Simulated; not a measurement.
**Sn: response to strain**

Aim: deform Sn (equal xx and yy strain of -3 %) and compute stress, forces and field gradients with LAPW, PAW and all-electron datasets made for the crystal.

Program: an electronic-structure code. Level of theory: DFT PBE, scalar-relativistic. These are calculated values, not measurements.

**What is known from experiment.**

White tin ($\beta$-Sn): measured values

Q: Which phase is meant, and what are its cell and bond lengths?
A: The phase is metallic white tin, tetragonal $I4_1/amd$, which survives metastably at low temperature, where grey tin is stable. Rietveld refinement of the tin in a ball-milled Si-Ni-Sn-Al composite gives $a = 5.8303 \pm 0.0002$ Å and $c = 3.1822 \pm 0.0001$ Å [7, 8]. Scanning 3DXRD on a whisker from a tin coating on copper gives smaller averages, 5.812 and 3.170 Å, which the source warns may not be stress-free [9]; the composite agrees better with the usual 5.83 and 3.18 Å. EXAFS on bulk tin at room temperature finds four neighbours at 3.02 Å and two at 3.18 Å [10]. Thermal expansion up to room temperature lengthens the cell by some tenths of a per cent over a static one, more along $c$ than along $a$.

Q: At what temperature does it become superconducting?
A: Resistance falls sharply to zero at 3.8 K in a film grown by molecular beam epitaxy on an InAlSb buffer [1]. Magnetometry on a $^{119}$Sn foil gives $3.85 \pm 0.05$ K [2]. Both lie slightly above the usual bulk value of 3.7 K.

Q: What is the $^{119}$Sn isomer shift?
A: At room temperature, relative to BaSnO$_3$, it is $2.56 \pm 0.01$ mm/s for $\beta$-Sn in a decomposed Sr-Sn-O sample [3] and $2.56 \pm 0.02$ mm/s for bulk metal [5]. A 30 nm polycrystalline film on SiO$_2$/Si gives $2.64 \pm 0.01$ mm/s relative to SnO$_2$ [4]. The two oxides have nearly the same zero, so the choice of reference does not explain the difference. A value quoted from earlier work is 2.60 mm/s at 4.2 K [3].

Q: How does the Knight shift respond to pressure?
A: NMR on high-purity powder gives the perpendicular component for $^{119}$Sn minus the $^{63}$Cu shift of copper metal. At 4.2 K this difference falls from 0.439% at ambient pressure to 0.342% at 9.33 GPa; at room temperature it falls from 0.463% to 0.363% at 8.89 GPa [11]. The copper shift must be added to obtain that of tin itself.

Q: What is known of its vibrations and its reaction with lithium?
A: The film on InAlSb shows a Raman peak at 125 cm$^{-1}$, assigned to the optical phonon of $\beta$-Sn [1]. In lithium cells at room temperature, the plateau assigned to Li$_2$Sn$_5$ formation lies at 0.64 V against Li/Li$^+$ [6]. Being measured under current during lithiation, it lies below the equilibrium voltage.

Sources

[1] "Controlling structural phases of Sn through lattice engineering" (2024, arXiv:2407.17609)
[2] "The influence of phonon softening on the superconducting critical temperature of Sn nanostructures" (2020, doi:10.1038/s41598-020-62617-4)
[3] "Negative ionic states of tin in the oxide superconductor Sr$_{3-x}$SnO revealed by M\"{o}ssbauer spectroscopy" (2019, arXiv:1911.12934)
[4] "Structural and electronic properties of the pure and stable elemental 3D topological Dirac semimetal $\alpha$-Sn" (2019, arXiv:1912.01470)
[5] "Role of Structure and Composition on the Performances of P-Type Tin Oxide Thin-Film Transistors Processed at Low-Temperatures" (2019, doi:10.3390/nano9030320)
[6] "Structural and Electrochemical Properties of Type VIII Ba8Ga16−δSn30+δ Clathrate (δ ≈ 1) during Lithiation" (2021, doi:10.1021/acsami.1c07240)
[7] "Role of silicon and carbon on the structural and electrochemical properties of Si-Ni$_{3.4}$Sn$_4$-Al-C anodes for Li-ion batteries" (2020, arXiv:2006.12552)
[8] "Impact of Surface Chemistry of Silicon Nanoparticles on the Structural and Electrochemical Properties of Si/Ni3.4Sn4 Com-posite Anode for Li-Ion Batteries" (2021, arXiv:2101.01560)
[9] "Scanning 3DXRD Measurement of Grain Growth, Stress, and Formation of Cu6Sn5 around a Tin Whisker during Heat Treatment" (2019, doi:10.3390/ma12030446)
[10] "Metallic tin quantum sheets confined in graphene toward high-efficiency carbon dioxide electroreduction" (2016, doi:10.1038/ncomms12697)
[11] "Space efficient opposed-anvil high-pressure cell and its application to optical and NMR measurements up to 9 GPa" (2009, arXiv:0910.1767)

The runs below aren't set against these values.

## 1. Starting point

Symmetry: I4_1/amd, No. 141, tetragonal system. Conventional cell: a = 5.832 Å, b = 5.832 Å, c = 3.181 Å, α = 90.00°, β = 90.00°, γ = 90.00°. Sn (site symmetry -4m2) has 6 Sn at 3.02 to 3.18 Å as nearest neighbours.

Coordinates:

```cif
data_structure
_symmetry_space_group_name_H-M 'I4_1/amd:1'
_symmetry_Int_Tables_number 141
_cell_length_a 5.8317
_cell_length_b 5.8317
_cell_length_c 3.1813
_cell_angle_alpha 90.000
_cell_angle_beta 90.000
_cell_angle_gamma 90.000
_cell_volume 108.19
loop_
_atom_site_label
_atom_site_type_symbol
_atom_site_symmetry_multiplicity
_atom_site_Wyckoff_symbol
_atom_site_fract_x
_atom_site_fract_y
_atom_site_fract_z
_atom_site_occupancy
Sn1 Sn 4 a 0.00000 0.00000 0.00000 1
```

The file gives the conventional cell by its symmetry; the runs use the cell typed in the input.

Atoms are numbered in the order of the input: Sn1, Sn2.

## 2. After the deformation

Space group I4_1/amd before, I4_1/amd after.

## 3. LAPW, all electrons

input.yaml reads:

```yaml
crystal:
  lattice:
    - [-2.8283745, 2.8283745, 1.59065]
    - [2.8283745, -2.8283745, 1.59065]
    - [2.8283745, 2.8283745, -1.59065]
  atoms:
    - { symbol: Sn, position: [0.0, 0.0, 0.0] }
    - { symbol: Sn, position: [0.75, 0.25, 0.5] }
kpoints:
  mp_grid: { grid: [15, 15, 15] }
  band_path:
    path:
      - [0.0, 0.0, 0.0]
      - [0.0, 0.0, 0.5]
      - [-0.5, 0.5, 0.5]
      - [0.0, 0.0, 0.0]
      - [0.3290706742, 0.3290706742, -0.3290706742]
      - [-0.3290706742, 0.6709293258, 0.3290706742]
      - [-0.5, 0.5, 0.5]
      - [0.0, 0.0, 0.5]
      - [0.25, 0.25, 0.25]
    npoints: 5
scf:
  occupations: { method: fermi_dirac, width: 0.05 }
hamiltonian:
  xc: pbe
  pseudopotentials: { kind: all_electron, lapw: { basis_error: 0.0005 } }
output:
  forces: true
  stress: true
  eigenvalues: true
```

The run is started by

```
$ dft run input.yaml --threads 1 --pin off --max-ram 3072MiB --backend cpu --events-out ev --progress --plain --runs-dir out
```

Output:

```text
LAPW: plane waves up to 8.029 Å⁻¹, error target 5.0e-4 eV per atom; small_component_spin mean_spin; Sn in spheres of 1.469 Å, 22 of its electrons in bands, Dirac shells []
Engine: dft
Pseudopotentials: kind: all_electron
Pseudopotential: Sn, LAPW, valence charge 22, Koelling and Harmon's equation, gaussian nucleus
Functional definition: PBE
  parameter kappa = 0.804
  parameter beta = 0.06672455060314922
  exchange = pbe_x(kappa = kappa, mu = beta*pi^2/3)
  correlation = pbe_c(beta = beta)
Crystal: 2 atoms, lattice volume = 50.899 Å³
Basis set: ecut = 245.6023443284379 eV, 437 PW (Γ), FFT grids on a1+a2, a2, a3, exchange–correlation at level 2
Bands: 27, of which v1, the nominal top of the filled ones, is band 22 counted from 1 (21 counted from 0)
Symmetry: 16 space group operations
Space group: I41/amd (ITA 141), of the structure as read, at distance tolerance 3.7e-5 Å
k-points: 288 of 3375
Non-local potential: Sn, projectors of the file, none
Initial density: superposition of atomic densities (chi_scale 0.1, normalization cell)
Initial wavefunctions: plane waves of lowest kinetic energy (no species holds an atomic orbital)
Functional: x = pbe(κ = 0.804, μ = 0.2195149727645171), c = pbe(β = 0.06672455060314922)
iter 1 solved again at ethr=1.01e-4 eV; its pass at ethr=1.00e-1 eV (dr2=4.42e-2 eV) is discarded
SCF iter   1: F=—  HF=-336178.683141 eV  |F-HF|=—  |Δ(HF+E_count)|=         —  Δρ=1.13e-2  dr2=4.45e-2  ethr=1.01e-4  ⟨swp⟩=3.0  Hψ=53063  notcnv=0
preconditioner: auto → Kerker (q_TF=auto, 2.663 Å⁻¹)  [metal: Δε(μ)=0.007 eV  Ē_g=21.126 eV  σ=0.050 eV  W_gap=0.03  n_scr=16 (ndim 8)  ℏωp=27.5 eV  f_vac=0.000  D(μ)=0.88/eV (n_scr^D=4)]
SCF iter   2: F=—  HF=-336178.659799 eV  |F-HF|=—  |Δ(HF+E_count)|=   2.33e-2  Δρ=7.52e-3  dr2=2.31e-2  ethr=1.01e-4  ⟨swp⟩=2.0  Hψ=23046  notcnv=0
SCF iter   3: F=—  HF=-336178.661136 eV  |F-HF|=—  |Δ(HF+E_count)|=   1.34e-3  Δρ=4.03e-3  dr2=7.39e-3  ethr=5.25e-5  ⟨swp⟩=2.0  Hψ=22069  notcnv=0
SCF iter   4: F=—  HF=-336178.662211 eV  |F-HF|=—  |Δ(HF+E_count)|=   1.08e-3  Δρ=1.33e-3  dr2=1.03e-3  ethr=1.68e-5  ⟨swp⟩=2.0  Hψ=22073  notcnv=0
iter 5 solved again at ethr=9.80e-8 eV; its pass at ethr=2.35e-6 eV (dr2=4.31e-5 eV) is discarded
SCF iter   5: F=—  HF=-336178.662296 eV  |F-HF|=—  |Δ(HF+E_count)|=   8.44e-5  Δρ=2.44e-4  dr2=4.32e-5  ethr=9.80e-8  ⟨swp⟩=2.0  Hψ=37973  notcnv=0
SCF iter   6: F=—  HF=-336178.662301 eV  |F-HF|=—  |Δ(HF+E_count)|=   5.61e-6  Δρ=1.02e-4  dr2=7.77e-6  ethr=9.80e-8  ⟨swp⟩=2.0  Hψ=22063  notcnv=0
SCF iter   7: F=—  HF=-336178.662304 eV  |F-HF|=—  |Δ(HF+E_count)|=   2.79e-6  Δρ=2.32e-5  dr2=3.60e-7  ethr=1.77e-8  ⟨swp⟩=3.0  Hψ=23020  notcnv=0
SCF iter   8: F=-336178.662304 eV  HF=-336178.662304 eV  |F-HF|=9.66e-9  |Δ(HF+E_count)|=   6.93e-8  Δρ=6.24e-6  dr2=1.36e-8  ethr=8.19e-10  ⟨swp⟩=2.0  Hψ=22063  notcnv=0
SCF 1 converged in 8 iterations: F = -336178.662304 eV  dr2 = 1.36e-8
the search or the solves at the SCF's close seem to have found levels that the self-consistency loop had missed (the run counts 1). By its estimate they hold under 1e-12 electrons; where the run keeps them, the occupations were computed again with them
NSCF: frozen V_eff on 41 k-points
SCF converged after 8 iterations
Free energy (F): -336178.662304 eV
Harris-Foulkes:  -336178.662304 eV  (|F-HF|=9.66e-9)
Internal energy: -336178.654949 eV  (E = F + TS)
E sigma→0 (E₀):  -336178.658627 eV
Entropy (-TS):   -0.007354 eV (-3.677 meV/atom)
Fermi energy:    14.874544 eV
--- Per-component energies (eV) ---
  E_band       = -1353.149078
  E_kinetic    = 353572.559746
  E_xc         = -8996.888350
  E_electrostatic = -680754.326345  (all electrons and nuclei)
  E_smearing   = -0.007354  (= −TS)
  E_closure    = 0.000000  (closes the sum)
  E_atoms      = -336171.220692  (free atoms, spherical and without spin; not in F)
  Σ components = -336178.662304   (vs F -336178.662304, Δ=0.00e0)
  Basis errors (estimates in eV, not in F): energy 1.8e-4 per atom: plane waves 1.6e-4 (8.6e-5 summed), levels above the bands 1.7e-61, relativity 5.3e-9, radial functions 1.5e-5, core shells 9.6e-9; eigenvalues (radial functions only) 6.9e-7; not estimated: angular momenta, meshes, grids; target (lapw.basis_error) 5.0e-4; muffin-tin radii Sn 1.469 Å
--- Forces (eV/Å), atoms counted from 1 ---
  atom   1  Sn     0.00000000     0.00000000     0.00000000
  atom   2  Sn     0.00000000     0.00000000     0.00000000
  max |Σ_I F_I| component: 4.34e-19 eV/Å
--- Stress (GPa, compression-positive) ---
        8.079462       0.000000       0.000000
        0.000000       8.079462       0.000000
        0.000000       0.000000       4.756013
  P = ⅓ Tr σ = 6.9716 GPa (69.716 kbar)
--- Band table (eV; the first three rows and the last of 288) ---
  k-point 0: bands = ["-114.5602", "-114.5588", "-70.3554", "-70.3549", "-70.3449", "-70.3449", "-70.3335", "-70.3335", "-6.9081", "-6.7560", "-6.7558", "-6.6919", "-6.5517", "-6.5517", "-6.5351", "-6.5351", "-6.4151", "-6.2821", "3.2540", "11.7945", "12.8558", "12.8558", "17.8752", "21.6896", "21.7086", "21.7086", "21.7794"]
  k-point 1: bands = ["-114.5602", "-114.5588", "-70.3554", "-70.3549", "-70.3448", "-70.3448", "-70.3336", "-70.3336", "-6.9037", "-6.7575", "-6.7518", "-6.6960", "-6.5540", "-6.5478", "-6.5333", "-6.5332", "-6.4179", "-6.2867", "3.2974", "11.2255", "12.9077", "13.3322", "18.0830", "21.0990", "21.4650", "21.7029", "21.9343"]
  k-point 2: bands = ["-114.5601", "-114.5588", "-70.3554", "-70.3550", "-70.3444", "-70.3443", "-70.3340", "-70.3340", "-6.8907", "-6.7617", "-6.7400", "-6.7067", "-6.5614", "-6.5378", "-6.5283", "-6.5273", "-6.4263", "-6.3001", "3.4275", "10.3020", "13.0630", "13.9895", "18.6942", "20.2866", "20.8632", "21.5085", "21.8219"]
  k-point 287: bands = ["-114.5595", "-114.5595", "-70.3551", "-70.3551", "-70.3458", "-70.3457", "-70.3328", "-70.3326", "-6.7846", "-6.7842", "-6.5860", "-6.5673", "-6.5609", "-6.5566", "-6.5460", "-6.5317", "-6.5276", "-6.5247", "7.1485", "7.3320", "9.7436", "9.9290", "19.5536", "19.5558", "25.1047", "25.3020", "27.4949"]
```

Run time: 91 s. Hardware: 1 thread of Arm Neoverse V1, shared host; peak memory 0.88 GiB.

In short: pressure 6.97 GPa; no gap.

## 4. Frozen-core PAW

input.yaml reads:

```yaml
crystal:
  lattice:
    - [-2.8283745, 2.8283745, 1.59065]
    - [2.8283745, -2.8283745, 1.59065]
    - [2.8283745, 2.8283745, -1.59065]
  atoms:
    - { symbol: Sn, position: [0.0, 0.0, 0.0] }
    - { symbol: Sn, position: [0.75, 0.25, 0.5] }
kpoints:
  mp_grid: { grid: [15, 15, 15] }
scf:
  occupations: { method: fermi_dirac, width: 0.05 }
hamiltonian:
  xc: pbe
  pseudopotentials: { kind: paw }
output:
  forces: true
  stress: true
  eigenvalues: true
  efg: { contact_densities: true }
```

The run is started by

```
$ dft run input.yaml --threads 1 --pin off --max-ram 3072MiB --backend cpu --events-out ev --progress --plain --runs-dir out
```

Output:

```text
Sn: output.efg is read without spin–orbit coupling, which moves field gradients at and beside such atoms by some per cent and up to a factor of two; PAW files take it under magnetization.noncollinear and magnetization.spin_orbit
Engine: dft
Pseudopotentials: kind: paw
Pseudopotential: Sn, paw, valence charge 14, recommended cutoff 420 eV (normal)
Functional definition: PBE
  parameter kappa = 0.804
  parameter beta = 0.06672455060314922
  exchange = pbe_x(kappa = kappa, mu = beta*pi^2/3)
  correlation = pbe_c(beta = beta)
Crystal: 2 atoms, lattice volume = 50.899 Å³
Basis set: ecut = 420 eV, 989 PW (Γ), exchange–correlation on 60×60×60 points (8 copies of the dense FFT grid, shifted against one another)
Bands: 18, of which v1, the nominal top of the filled ones, is band 14 counted from 1 (13 counted from 0)
Symmetry: 16 space group operations
Space group: I41/amd (ITA 141), of the structure as read, at distance tolerance 3.7e-5 Å
k-points: 288 of 3375
Non-local potential: Sn, projectors of the file, l = 0: 2, l = 1: 2, l = 2: 2, l = 3: 2
PAW form: soft (Blöchl's): semilocal exchange-correlation on the pseudo side does not see the compensation charge
PAW one-centre angular grid: Sn, 590 points (default); XC on 64 Gauss nodes
Initial density: superposition of atomic densities (neutral atoms: chi_scale 0, normalization atom), corrected by the library's trained network
Initial wavefunctions: pseudopotential atomic-orbital guess
Functional: x = pbe(κ = 0.804, μ = 0.2195149727645171), c = pbe(β = 0.06672455060314922)
SCF iter   1: F=—  HF=-12048.217714 eV  |F-HF|=—  |Δ(HF+E_count)|=         —  Δρ=1.10e-3  dr2=3.46e-4  ethr=1.77e-3  ⟨swp⟩=6.0  Hψ=26586  notcnv=0
preconditioner: auto → Kerker (q_TF=auto, 2.470 Å⁻¹)  [metal: Δε(μ)=0.011 eV  Ē_g=20.538 eV  σ=0.050 eV  W_gap=0.05  n_scr=16 (ndim 8)  ℏωp=27.5 eV  f_vac=0.000  D(μ)=0.89/eV (n_scr^D=4)]
SCF iter   2: F=—  HF=-12048.216633 eV  |F-HF|=—  |Δ(HF+E_count)|=   1.08e-3  Δρ=7.10e-4  dr2=1.87e-4  ethr=1.23e-6  ⟨swp⟩=2.0  Hψ=11517  notcnv=0
SCF iter   3: F=—  HF=-12048.216638 eV  |F-HF|=—  |Δ(HF+E_count)|=   5.81e-6  Δρ=3.86e-4  dr2=5.61e-5  ethr=6.66e-7  ⟨swp⟩=2.0  Hψ=9215  notcnv=0
SCF iter   4: F=—  HF=-12048.216668 eV  |F-HF|=—  |Δ(HF+E_count)|=   2.97e-5  Δρ=1.47e-4  dr2=6.11e-6  ethr=2.00e-7  ⟨swp⟩=2.0  Hψ=9216  notcnv=0
SCF iter   5: F=—  HF=-12048.216664 eV  |F-HF|=—  |Δ(HF+E_count)|=   4.62e-6  Δρ=5.64e-5  dr2=9.10e-7  ethr=2.18e-8  ⟨swp⟩=2.0  Hψ=8059  notcnv=0
SCF iter   6: F=-12048.216663 eV  HF=-12048.216663 eV  |F-HF|=1.47e-8  |Δ(HF+E_count)|=   6.05e-7  Δρ=6.92e-6  dr2=1.32e-8  ethr=3.57e-10  ⟨swp⟩=3.2  Hψ=22858  notcnv=0
SCF 1 converged in 6 iterations: F = -12048.216663 eV  dr2 = 1.32e-8
SCF converged after 6 iterations
Free energy (F): -12048.216663 eV
Harris-Foulkes:  -12048.216663 eV  (|F-HF|=1.47e-8)
Internal energy: -12048.209308 eV  (E = F + TS)
E sigma→0 (E₀):  -12048.212985 eV
Entropy (-TS):   -0.007355 eV (-3.678 meV/atom)
Fermi energy:    11.732818 eV
--- Per-component energies (eV) ---
  E_band       = -138.658239
  E_kinetic    = 375.629048
  E_local      = -1611.349354  (includes V_loc(G=0)·N_el)
  E_nonlocal   = -64.431905
  E_hartree    = 1033.183383
  E_xc         = -766.156364
  E_vxc        = -193.573274  (∫ρ·V_xc dr)
  E_paw        = -8273.122471  (= ΣΔE_a)
  E_vpaw       = -711.294010  (= ΣTr[D̂ρ^β])
  E_aug_tail   = -0.000001  (compensation charges beyond the density's cutoff)
  E_ewald      = -2741.961645
  E_smearing   = -0.007355  (= −TS)
  E_closure    = -0.000000  (closes the sum)
  Σ components = -12048.216663   (vs F -12048.216663, Δ=0.00e0)
--- Forces (eV/Å), atoms counted from 1 ---
  atom   1  Sn     0.00000000     0.00000000     0.00000000
  atom   2  Sn    -0.00000000    -0.00000000     0.00000000
  max |Σ_I F_I| component: 8.67e-18 eV/Å
--- Stress (GPa, compression-positive) ---
        8.081851       0.000000       0.000000
        0.000000       8.081851       0.000000
        0.000000      -0.000000       4.755067
  P = ⅓ Tr σ = 6.9729 GPa (69.729 kbar)
--- PAW observables at the nuclei: V_zz in 10²¹ V/m², potentials from the cell's mean, atoms counted from 1 ---
  atom   1  Sn V_zz =    +5.909796   η = 0.0000   by run symmetry: allowed
            electrostatic potential = -8175.752073 V   contact ρ = 1236401.564737 e/Å³
  atom   2  Sn V_zz =    +5.909796   η = 0.0000   by run symmetry: allowed
            electrostatic potential = -8175.752073 V   contact ρ = 1236401.564737 e/Å³
--- Band table (eV; the first three rows and the last of 288) ---
  k-point 0: bands = ["-10.0450", "-9.8950", "-9.8925", "-9.8308", "-9.6898", "-9.6898", "-9.6733", "-9.6733", "-9.5514", "-9.4184", "0.1121", "8.6527", "9.7142", "9.7142", "14.7343", "18.5487", "18.5690", "18.5690"]
  k-point 1: bands = ["-10.0406", "-9.8965", "-9.8884", "-9.8349", "-9.6922", "-9.6860", "-9.6715", "-9.6714", "-9.5542", "-9.4231", "0.1555", "8.0837", "9.7662", "10.1905", "14.9422", "17.9586", "18.3252", "18.5619"]
  k-point 2: bands = ["-10.0275", "-9.9006", "-9.8766", "-9.8456", "-9.6995", "-9.6760", "-9.6665", "-9.6655", "-9.5626", "-9.4365", "0.2856", "7.1602", "9.9214", "10.8478", "15.5535", "17.1460", "17.7234", "18.3677"]
  k-point 287: bands = ["-9.9229", "-9.9226", "-9.7236", "-9.7047", "-9.6975", "-9.6931", "-9.6841", "-9.6697", "-9.6658", "-9.6628", "4.0067", "4.1902", "6.6018", "6.7873", "16.4124", "16.4147", "21.9651", "22.1624"]
```

It took 15 s on 1 thread of Arm Neoverse V1, shared host; peak memory 0.49 GiB.

This run gives: pressure 6.97 GPa; no gap; Vzz Sn1 5.91 (η = 0.00) (10²¹ V/m²).

(Part 1 of 2 ends here.)
